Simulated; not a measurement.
# TiC: freezing in a mode

Aim: for TiC, freeze in mode 7 at growing amplitude.

Method: DFT PBE, scalar-relativistic, plane waves, PAW.

1 further run of the same task is left out (set aside as unsound or not needed). Runs told in other sessions of the task aren't counted.

### Step 1. The structure to begin with

It takes space group Fm-3m (No. 225, cubic). Conventional cell: a = 4.333 Å, b = 4.333 Å, c = 4.333 Å, α = 90.00°, β = 90.00°, γ = 90.00°. Around Ti (site symmetry m-3m) lie 6 C at 2.17 Å. C (site symmetry m-3m) has 6 Ti at 2.17 Å in its first shell of neighbours.

Coordinates:

```
CELL_PARAMETERS angstrom
0.00000 -2.16646 -2.16646
0.00000 2.16646 -2.16646
4.33292 0.00000 0.00000
ATOMIC_POSITIONS crystal
Ti 0.50000 0.50000 0.50000
Ti 0.00000 0.00000 0.00000
C 0.50000 0.50000 0.00000
C 0.00000 0.00000 0.50000
```

It is built from the cell relaxed beforehand with the same method (10.17 Å³/atom).

### Step 2. Zero of energy

The cell is repeated 2 times, 4 atoms in all. Reference values: F = -5504.5475 eV; pressure 0.01 GPa; largest force 0.000 eV/Å; gap on the mesh none (metal). It was computed beforehand with the settings of the runs below.

### Step 3. Next: freezing in a mode

Mode 7 of the phonon run on this cell, counted from the lowest, is frozen in: each atom moves by x times its row below, so x is the largest displacement.

```
atom     ux      uy     uz
 Ti1  0.000  -0.251  0.000
 Ti2  0.000  -0.251  0.000
  C3  0.000   1.000  0.000
  C4  0.000   1.000  0.000
```

### Step 4. At x = -0.200 Å

input.yaml

```yaml
crystal:
  lattice:
    - [0.0, -2.1664615256, -2.1664615256]
    - [0.0, 2.1664615256, -2.1664615256]
    - [4.3329230512, 0.0, 0.0]
  atoms:
    - { symbol: Ti, position: [0.4884177756, 0.5115822244, 0.5] }
    - { symbol: Ti, position: [0.9884177756, 1.0115822244, 0.0] }
    - { symbol: C, position: [0.5461582164, 0.4538417836, 0.0] }
    - { symbol: C, position: [0.0461582164, -0.0461582164, 0.5] }
basis:
  ecutwfc: 420
kpoints:
  mp_grid: { grid: [20, 20, 14] }
hamiltonian:
  xc: pbe
scf:
  occupations: { method: gaussian, width: 0.15 }
output:
  forces: true
  stress: true
  eigenvalues: true
```

The run is started by

```console
dft run input.yaml --threads 2 --pin off --max-ram 5120MiB --backend cpu --events-out ev --progress --plain --runs-dir out
```

The program printed, shortened:

```text
Warning: RAYON_NUM_THREADS=2 ignored (pool sized by the plan → 2); use --threads N
[...]
Pseudopotentials: kind: paw
Pseudopotential: Ti, paw, valence charge 12, recommended cutoff 420 eV (normal), Ti.paw
Pseudopotential: C, paw, valence charge 4, recommended cutoff 420 eV (normal), C.paw
Functional definition: PBE
[...]
Crystal: 4 atoms, lattice volume = 40.674 Å³
Basis set: ecut = 420 eV, 799 PW (Γ), exchange–correlation on 48×48×60 points (8 copies of the dense FFT grid, shifted against one another)
Bands: 20, of which v1, the nominal top of the filled ones, is band 16 counted from 1 (15 counted from 0)
Symmetry: 8 space group operations
Space group: I4mm (ITA 107), of the structure as read, at distance tolerance 3.4e-5 Å
k-points: 888 of 5600 (time reversal used)
[...]
SCF iter   1: F=—  HF=-5503.949363 eV  |F-HF|=—  |Δ(HF+E_count)|=         —  Δρ=3.31e-3  dr2=2.69e-3  ethr=1.77e-3  ⟨swp⟩=4.6  Hψ=67605  notcnv=0
[...]
SCF iter   6: F=-5503.949024 eV  HF=-5503.949024 eV  |F-HF|=1.50e-9  |Δ(HF+E_count)|=   6.43e-8  Δρ=5.91e-6  dr2=5.41e-9  ethr=3.13e-10  ⟨swp⟩=4.0  Hψ=53558  notcnv=0
the search or the solves at the SCF's close seem to have found levels that the self-consistency loop had missed (the run counts 1). By its estimate they hold under 1e-12 electrons; where the run keeps them, the occupations were computed again with them
[...]
SCF converged after 6 iterations
Free energy (F): -5503.949024 eV
[...]
E sigma→0 (E₀):  -5503.947362 eV
Entropy (-TS):   -0.003324 eV (-0.831 meV/atom)
Fermi energy:    14.680752 eV
[...]
--- Forces (eV/Å), atoms counted from 1 ---
  atom   1  Ti     0.00000000    -2.63974667     0.00000000
  atom   2  Ti     0.00000000    -2.63974667     0.00000000
  atom   3  C      0.00000000     2.63972316    -0.00000000
  atom   4  C      0.00000000     2.63972316    -0.00000000
[...]
--- Stress (GPa, compression-positive) ---
        0.911008       0.000000       0.000000
        0.000000      21.509360      -0.000000
        0.000000       0.000000       0.916351
  P = ⅓ Tr σ = 7.7789 GPa (77.789 kbar)
--- Band table (eV; the first three rows and the last of 888) ---
  k-point 0: bands = ["-41.8393", "-41.7412", "-18.3287", "-18.0670", "-18.0544", "-17.8895", "-17.8884", "-17.8883", "2.3488", "4.6605", "11.2347", "12.0521", "14.2987", "14.3101", "14.3102", "14.4489", "15.3990", "15.8931", "16.4284", "17.6152"]
[...]
```

Wall time 23 s (2 threads of Intel Xeon Platinum 8488C (Sapphire Rapids), shared host); peak memory 1 GiB.

### Step 5. The same system, input altered

input.yaml, as its differences from that of step 4:

```diff
@@ -6,3 +6,3 @@
   atoms:
-    - { symbol: Ti, position: [0.4884177756, 0.5115822244, 0.5] }
+    - { symbol: Ti, position: [0.4884177756, 0.5115822244, 0.5], spin: 2.0 }
     - { symbol: Ti, position: [0.9884177756, 1.0115822244, 0.0] }
@@ -18,5 +18,6 @@
   occupations: { method: gaussian, width: 0.15 }
+  max_iter: 50
 output:
   forces: true
+  eigenvalues: true
   stress: true
-  eigenvalues: true
```

The run is started by

```console
dft run input.yaml --threads 2 --pin off --max-ram 5120MiB --backend cpu --events-out ev --progress --plain --runs-dir out
```

The program printed:

```text
Error: inconsistent input (magnetization.spin_polarized): false but per-atom `spin:`, `per_species`, `initial_magnetization`, `magnetic_field`, or `spin_locking` is set
```

It took 0.02 s on 2 threads of Intel Xeon Platinum 8488C (Sapphire Rapids), shared host; peak memory 0.038 GiB.

### Step 6. Why it ended so

The program refused the input before any cycle. Its message: «inconsistent input (magnetization.spin_polarized): false but per-atom `spin:`, `per_species`, `initial_magnetization`, `magnetic_field`, or `spin_locking` is set»

Moments need two spin channels, and the input asks for one.

The cure: make the spin settings agree.

### Step 7. x = 0.150 Å

input.yaml

```yaml
crystal:
  lattice:
    - [0.0, -2.1664615256, -2.1664615256]
    - [0.0, 2.1664615256, -2.1664615256]
    - [4.3329230512, 0.0, 0.0]
  atoms:
    - { symbol: Ti, position: [0.5086866683, 0.4913133317, 0.5] }
    - { symbol: Ti, position: [1.0086866683, 0.9913133317, 0.0] }
    - { symbol: C, position: [0.4653813377, 0.5346186623, 0.0] }
    - { symbol: C, position: [-0.0346186623, 0.0346186623, 0.5] }
basis:
  ecutwfc: 420
kpoints:
  mp_grid: { grid: [20, 20, 14] }
hamiltonian:
  xc: pbe
scf:
  occupations: { method: gaussian, width: 0.15 }
output:
  forces: true
  stress: true
  eigenvalues: true
```

The run is started by

```console
dft run input.yaml --threads 2 --pin off --max-ram 5120MiB --backend cpu --events-out ev --progress --plain --runs-dir out
```

The program printed, shortened:

```text
Warning: RAYON_NUM_THREADS=2 ignored (pool sized by the plan → 2); use --threads N
[...]
Pseudopotentials: kind: paw
Pseudopotential: Ti, paw, valence charge 12, recommended cutoff 420 eV (normal), Ti.paw
Pseudopotential: C, paw, valence charge 4, recommended cutoff 420 eV (normal), C.paw
Functional definition: PBE
[...]
Crystal: 4 atoms, lattice volume = 40.674 Å³
Basis set: ecut = 420 eV, 799 PW (Γ), exchange–correlation on 48×48×60 points (8 copies of the dense FFT grid, shifted against one another)
Bands: 20, of which v1, the nominal top of the filled ones, is band 16 counted from 1 (15 counted from 0)
Symmetry: 8 space group operations
Space group: I4mm (ITA 107), of the structure as read, at distance tolerance 3.4e-5 Å
k-points: 888 of 5600 (time reversal used)
[...]
SCF converged after 6 iterations
Free energy (F): -5504.224856 eV
[...]
E sigma→0 (E₀):  -5504.223242 eV
Entropy (-TS):   -0.003228 eV (-0.807 meV/atom)
Fermi energy:    14.730387 eV
[...]
--- Forces (eV/Å), atoms counted from 1 ---
  atom   1  Ti     0.00000000     1.79724180    -0.00000000
  atom   2  Ti     0.00000000     1.79724180     0.00000000
  atom   3  C     -0.00000000    -1.79721877    -0.00000000
  atom   4  C     -0.00000000    -1.79721877    -0.00000000
[...]
--- Stress (GPa, compression-positive) ---
        0.655060       0.000000       0.000000
        0.000000      11.496137       0.000000
        0.000000       0.000000       0.648365
  P = ⅓ Tr σ = 4.2665 GPa (42.665 kbar)
--- Band table (eV; the first three rows and the last of 888) ---
  k-point 0: bands = ["-41.8587", "-41.7610", "-18.3407", "-18.0713", "-18.0696", "-17.9027", "-17.9027", "-17.8978", "2.3191", "4.6173", "11.2389", "12.3892", "14.4290", "14.6411", "14.6411", "14.8785", "15.3835", "15.4493", "16.4108", "17.1955"]
[...]
```

Run time: 23 s. Hardware: 2 threads of Intel Xeon Platinum 8488C (Sapphire Rapids), shared host; peak memory 1 GiB.

### Step 8. x = -0.100 Å

input.yaml

```yaml
crystal:
  lattice:
    - [0.0, -2.1664615256, -2.1664615256]
    - [0.0, 2.1664615256, -2.1664615256]
    - [4.3329230512, 0.0, 0.0]
  atoms:
    - { symbol: Ti, position: [0.4942088878, 0.5057911122, 0.5] }
    - { symbol: Ti, position: [0.9942088878, 1.0057911122, 0.0] }
    - { symbol: C, position: [0.5230791082, 0.4769208918, 0.0] }
    - { symbol: C, position: [0.0230791082, -0.0230791082, 0.5] }
basis:
  ecutwfc: 420
kpoints:
  mp_grid: { grid: [20, 20, 14] }
hamiltonian:
  xc: pbe
scf:
  occupations: { method: gaussian, width: 0.15 }
output:
  forces: true
  stress: true
  eigenvalues: true
  write_density: true
  write_potential: true
  elf: true
  volumetric_format: npy
```

The run is started by

```console
dft run input.yaml --threads 2 --pin off --max-ram 5120MiB --backend cpu --events-out ev --progress --plain --runs-dir out
```

The program printed, shortened:

```text
Warning: RAYON_NUM_THREADS=2 ignored (pool sized by the plan → 2); use --threads N
[...]
Pseudopotentials: kind: paw
Pseudopotential: Ti, paw, valence charge 12, recommended cutoff 420 eV (normal), Ti.paw
Pseudopotential: C, paw, valence charge 4, recommended cutoff 420 eV (normal), C.paw
Functional definition: PBE
[...]
Crystal: 4 atoms, lattice volume = 40.674 Å³
Basis set: ecut = 420 eV, 799 PW (Γ), exchange–correlation on 48×48×60 points (8 copies of the dense FFT grid, shifted against one another)
Bands: 20, of which v1, the nominal top of the filled ones, is band 16 counted from 1 (15 counted from 0)
Symmetry: 8 space group operations
Space group: I4mm (ITA 107), of the structure as read, at distance tolerance 3.4e-5 Å
k-points: 888 of 5600 (time reversal used)
[...]
SCF converged after 6 iterations
Free energy (F): -5504.405415 eV
[...]
E sigma→0 (E₀):  -5504.402797 eV
Entropy (-TS):   -0.005236 eV (-1.309 meV/atom)
Fermi energy:    14.733552 eV
[...]
--- Forces (eV/Å), atoms counted from 1 ---
  atom   1  Ti    -0.00000000    -1.12309087     0.00000000
  atom   2  Ti    -0.00000000    -1.12309087     0.00000000
  atom   3  C      0.00000000     1.12308219     0.00000000
  atom   4  C      0.00000000     1.12308219     0.00000000
[...]
--- Stress (GPa, compression-positive) ---
        0.411944       0.000000       0.000000
        0.000000       4.788255      -0.000000
        0.000000      -0.000000       0.403054
  P = ⅓ Tr σ = 1.8678 GPa (18.678 kbar)
--- Band table (eV; the first three rows and the last of 888) ---
  k-point 0: bands = ["-41.8675", "-41.7701", "-18.3436", "-18.0747", "-18.0729", "-17.9071", "-17.9070", "-17.9023", "2.2974", "4.5863", "11.2421", "12.7055", "14.5385", "14.9627", "14.9629", "15.0570", "15.3432", "15.3770", "16.4027", "16.8108"]
[...]
```

Wall time 24 s (2 threads of Intel Xeon Platinum 8488C (Sapphire Rapids), shared host); peak memory 0.99 GiB.

Density in a lattice plane of the grid's cell (edges 3.06 and 4.33 Å, at 0.006 of the third edge), which holds Ti and C.

Ten even steps from ' ' (0.13 e/Å³) to '@' (10.09 e/Å³):
```
@@%%++::                ..--**%%
**++--..                  ..--++
::::..                      ..::
                                
                                
                                
                                
......                        ..
........                    ....
........                    ....
........                    ....
......                        ..
                                
                                
                                
                                
::::..                      ..::
**++--..                  ..--++
@@%%++::                ..--**%%
@@@@##--..              ..==##@@
```
Columns run along the first of these edges and rows up along the second, over one cell in 16 and 20 even steps from the bottom left corner. Atoms in the plane (fractional): Ti at (0.99, 0.00), C at (0.02, 0.50).

ELF in the same plane.

Values, 12 rows by 8 columns:
```
0.45 0.61 0.22 0.10 0.23 0.10 0.27 0.62
0.52 0.32 0.08 0.12 0.20 0.11 0.08 0.36
0.33 0.32 0.29 0.22 0.18 0.18 0.21 0.27
0.76 0.77 0.69 0.40 0.19 0.29 0.59 0.74
0.48 0.67 0.80 0.55 0.22 0.38 0.75 0.75
0.05 0.37 0.80 0.60 0.23 0.42 0.78 0.64
0.48 0.67 0.80 0.55 0.22 0.38 0.75 0.75
0.76 0.77 0.69 0.40 0.19 0.29 0.59 0.74
0.33 0.32 0.29 0.22 0.18 0.18 0.21 0.27
0.52 0.32 0.08 0.12 0.20 0.11 0.08 0.36
0.45 0.61 0.22 0.10 0.23 0.10 0.27 0.62
0.01 0.51 0.39 0.10 0.25 0.10 0.43 0.44
```
Columns run along the first of these edges and rows up along the second, over one cell in 8 and 12 even steps from the bottom left corner. Atoms in the plane (fractional): Ti at (0.99, 0.00), C at (0.02, 0.50).

Both are smooth fields of the valence electrons: close to the nuclei they are not physical.

The highest ELF values outside the cores: 0.80 in the shell around C, 0.7 Å from C; 0.80 beside C, off the lines to its neighbours, 0.8 Å from C.

### Step 9. x = 0.050 Å

input.yaml

```yaml
crystal:
  lattice:
    - [0.0, -2.1664615256, -2.1664615256]
    - [0.0, 2.1664615256, -2.1664615256]
    - [4.3329230512, 0.0, 0.0]
  atoms:
    - { symbol: Ti, position: [0.5028955561, 0.4971044439, 0.5] }
    - { symbol: Ti, position: [1.0028955561, 0.9971044439, 0.0] }
    - { symbol: C, position: [0.4884604459, 0.5115395541, 0.0] }
    - { symbol: C, position: [-0.0115395541, 0.0115395541, 0.5] }
basis:
  ecutwfc: 420
kpoints:
  mp_grid: { grid: [20, 20, 14] }
hamiltonian:
  xc: pbe
scf:
  occupations: { method: gaussian, width: 0.15 }
output:
  forces: true
  stress: true
  eigenvalues: true
```

The run is started by

```console
dft run input.yaml --threads 2 --pin off --max-ram 5120MiB --backend cpu --events-out ev --progress --plain --runs-dir out
```

The program printed, shortened:

```text
Warning: RAYON_NUM_THREADS=2 ignored (pool sized by the plan → 2); use --threads N
[...]
Pseudopotentials: kind: paw
Pseudopotential: Ti, paw, valence charge 12, recommended cutoff 420 eV (normal), Ti.paw
Pseudopotential: C, paw, valence charge 4, recommended cutoff 420 eV (normal), C.paw
Functional definition: PBE
[...]
Crystal: 4 atoms, lattice volume = 40.674 Å³
Basis set: ecut = 420 eV, 799 PW (Γ), exchange–correlation on 48×48×60 points (8 copies of the dense FFT grid, shifted against one another)
Bands: 20, of which v1, the nominal top of the filled ones, is band 16 counted from 1 (15 counted from 0)
Symmetry: 8 space group operations
Space group: I4mm (ITA 107), of the structure as read, at distance tolerance 3.4e-5 Å
k-points: 888 of 5600 (time reversal used)
[...]
SCF converged after 6 iterations
Free energy (F): -5504.511359 eV
[...]
E sigma→0 (E₀):  -5504.508089 eV
Entropy (-TS):   -0.006539 eV (-1.635 meV/atom)
Fermi energy:    14.694327 eV
[...]
--- Forces (eV/Å), atoms counted from 1 ---
  atom   1  Ti     0.00000000     0.57395733     0.00000000
  atom   2  Ti     0.00000000     0.57395733     0.00000000
  atom   3  C      0.00000000    -0.57395139     0.00000000
  atom   4  C      0.00000000    -0.57395139     0.00000000
[...]
--- Stress (GPa, compression-positive) ---
        0.140397       0.000000       0.000000
        0.000000       1.170196       0.000000
        0.000000      -0.000000       0.101487
  P = ⅓ Tr σ = 0.4707 GPa (4.707 kbar)
--- Band table (eV; the first three rows and the last of 888) ---
  k-point 0: bands = ["-41.8726", "-41.7754", "-18.3444", "-18.0765", "-18.0759", "-17.9087", "-17.9084", "-17.9070", "2.2844", "4.5677", "11.2446", "12.9586", "14.6117", "14.7585", "15.2422", "15.2424", "15.3747", "15.8406", "16.3991", "16.4935"]
[...]
```

Run time: 23 s. Hardware: 2 threads of Intel Xeon Platinum 8488C (Sapphire Rapids), shared host; peak memory 1 GiB.

### Step 10. The same system, input altered

input.yaml, as its differences from that of step 9:

```diff
@@ -13,3 +13,3 @@
 kpoints:
-  mp_grid: { grid: [20, 20, 14] }
+  mp_grid: { grid: [1, 1, 1] }
 hamiltonian:
@@ -18,5 +18,6 @@
   occupations: { method: gaussian, width: 0.15 }
+  max_iter: 80
 output:
   forces: true
+  eigenvalues: true
   stress: true
-  eigenvalues: true
```

The run is started by

```console
dft run input.yaml --threads 2 --pin off --max-ram 5120MiB --backend cpu --events-out ev --progress --plain --runs-dir out
```

The program printed, shortened:

```text
Warning: RAYON_NUM_THREADS=2 ignored (pool sized by the plan → 2); use --threads N
[...]
Pseudopotentials: kind: paw
Pseudopotential: Ti, paw, valence charge 12, recommended cutoff 420 eV (normal), Ti.paw
Pseudopotential: C, paw, valence charge 4, recommended cutoff 420 eV (normal), C.paw
Functional definition: PBE
[...]
Crystal: 4 atoms, lattice volume = 40.674 Å³
Basis set: ecut = 420 eV, 799 PW (Γ), exchange–correlation on 48×48×60 points (8 copies of the dense FFT grid, shifted against one another)
Bands: 20, of which v1, the nominal top of the filled ones, is band 16 counted from 1 (15 counted from 0)
Symmetry: 8 space group operations
Space group: I4mm (ITA 107), of the structure as read, at distance tolerance 3.4e-5 Å
k-points: 1
[...]
SCF iter   1: F=—  HF=-5484.157298 eV  |F-HF|=—  |Δ(HF+E_count)|=         —  Δρ=1.36e-1  dr2=5.82e0  ethr=1.77e-3  ⟨swp⟩=4.0  Hψ=82  notcnv=0
[...]
SCF iter  10: F=-5483.388692 eV  HF=-5483.388692 eV  |F-HF|=1.69e-8  |Δ(HF+E_count)|=   1.77e-8  Δρ=7.79e-6  dr2=2.52e-8  ethr=3.13e-10  ⟨swp⟩=3.0  Hψ=62  notcnv=0
[...]
SCF converged after 10 iterations
Free energy (F): -5483.388692 eV
[...]
E sigma→0 (E₀):  -5483.286841 eV
Entropy (-TS):   -0.203701 eV (-50.925 meV/atom)
Fermi energy:    15.730976 eV
[...]
--- Forces (eV/Å), atoms counted from 1 ---
  atom   1  Ti     0.00000000    -8.38554339     0.00000000
  atom   2  Ti     0.00000000    -8.38554339     0.00000000
  atom   3  C      0.00000000     8.38559462    -0.00000000
  atom   4  C      0.00000000     8.38559462    -0.00000000
[...]
--- Stress (GPa, compression-positive) ---
       44.598555       0.000000       0.000000
        0.000000      79.088112       0.000000
        0.000000       0.000000      95.789946
  P = ⅓ Tr σ = 73.1589 GPa (731.589 kbar)
--- Band table (eV) ---
  k-point 0: bands = ["-40.9961", "-40.8920", "-17.7541", "-17.2912", "-17.2191", "-17.1102", "-17.0378", "-16.9268", "2.0990", "4.3512", "11.0655", "13.3752", "14.4210", "14.5661", "15.5459", "15.7089", "15.7541", "15.9118", "16.2212", "16.3588"]
```

Wall time 0.3 s (2 threads of Intel Xeon Platinum 8488C (Sapphire Rapids), shared host); peak memory 0.3 GiB.

### Step 11. A look at that input

This run ends as converged. It gives a pressure of 73 GPa and a largest force of 8.4 eV/Å, far from the sound run.

Look at the input: kpoints.mp_grid.grid is [1, 1, 1]. Band dispersion is ignored when only one k-point is used.

To undo it: set kpoints.mp_grid.grid to [20, 20, 14].

```
    run     ending  energy change  pressure (GPa)  gap (eV)  force (eV/Å)  cycles   time
 step 9  converged              0             0.5      0.00          0.57       6   23 s
altered  converged  +5.28 eV/atom            73.2      0.05          8.39      10  0.3 s
```

Changing the k-point mesh moves the energy by +5.28 eV/atom, and the pressure goes from 0.5 to 73.2 GPa, the mesh shows a spacing of 0.05 eV at the Fermi level, which on a coarse mesh need not be a gap and the largest force goes from 0.57 to 8.39 eV/Å. The energy is not variational in the mesh, so the sign tells nothing. A gap read on a mesh depends on which points the mesh holds, and a coarse mesh shifts the density too. Cost: 10 SCF cycles against 6, 0.3 s against 23 s.

### Step 12. Point x = 0.175 Å

input.yaml

```yaml
crystal:
  lattice:
    - [0.0, -2.1664615256, -2.1664615256]
    - [0.0, 2.1664615256, -2.1664615256]
    - [4.3329230512, 0.0, 0.0]
  atoms:
    - { symbol: Ti, position: [0.5101344464, 0.4898655536, 0.5] }
    - { symbol: Ti, position: [1.0101344464, 0.9898655536, 0.0] }
    - { symbol: C, position: [0.4596115606, 0.5403884394, 0.0] }
    - { symbol: C, position: [-0.0403884394, 0.0403884394, 0.5] }
basis:
  ecutwfc: 420
kpoints:
  mp_grid: { grid: [20, 20, 14] }
hamiltonian:
  xc: pbe
scf:
  occupations: { method: gaussian, width: 0.15 }
output:
  forces: true
  stress: true
  eigenvalues: true
```

The run is started by

```console
dft run input.yaml --threads 2 --pin off --max-ram 5120MiB --backend cpu --events-out ev --progress --plain --runs-dir out
```

The program printed, shortened:

```text
[...]
SCF converged after 6 iterations
Free energy (F): -5504.100084 eV
[...]
E sigma→0 (E₀):  -5504.098451 eV
Entropy (-TS):   -0.003264 eV (-0.816 meV/atom)
Fermi energy:    14.711081 eV
[...]
--- Forces (eV/Å), atoms counted from 1 ---
  atom   1  Ti     0.00000000     2.19832172    -0.00000000
  atom   2  Ti     0.00000000     2.19832172    -0.00000000
  atom   3  C      0.00000000    -2.19829660     0.00000000
  atom   4  C      0.00000000    -2.19829660    -0.00000000
[...]
--- Stress (GPa, compression-positive) ---
        0.775696       0.000000       0.000000
        0.000000      16.090411       0.000000
        0.000000       0.000000       0.769949
  P = ⅓ Tr σ = 5.8787 GPa (58.787 kbar)
--- Band table (eV; the first three rows and the last of 888) ---
  k-point 0: bands = ["-41.8506", "-41.7527", "-18.3361", "-18.0697", "-18.0636", "-17.8971", "-17.8970", "-17.8943", "2.3329", "4.6373", "11.2369", "12.2218", "14.3654", "14.4758", "14.4759", "14.6591", "15.3899", "15.6661", "16.4182", "17.4017"]
[...]
```

It took 24 s on 2 threads of Intel Xeon Platinum 8488C (Sapphire Rapids), shared host; peak memory 1 GiB.

[end of part 1 of 2]
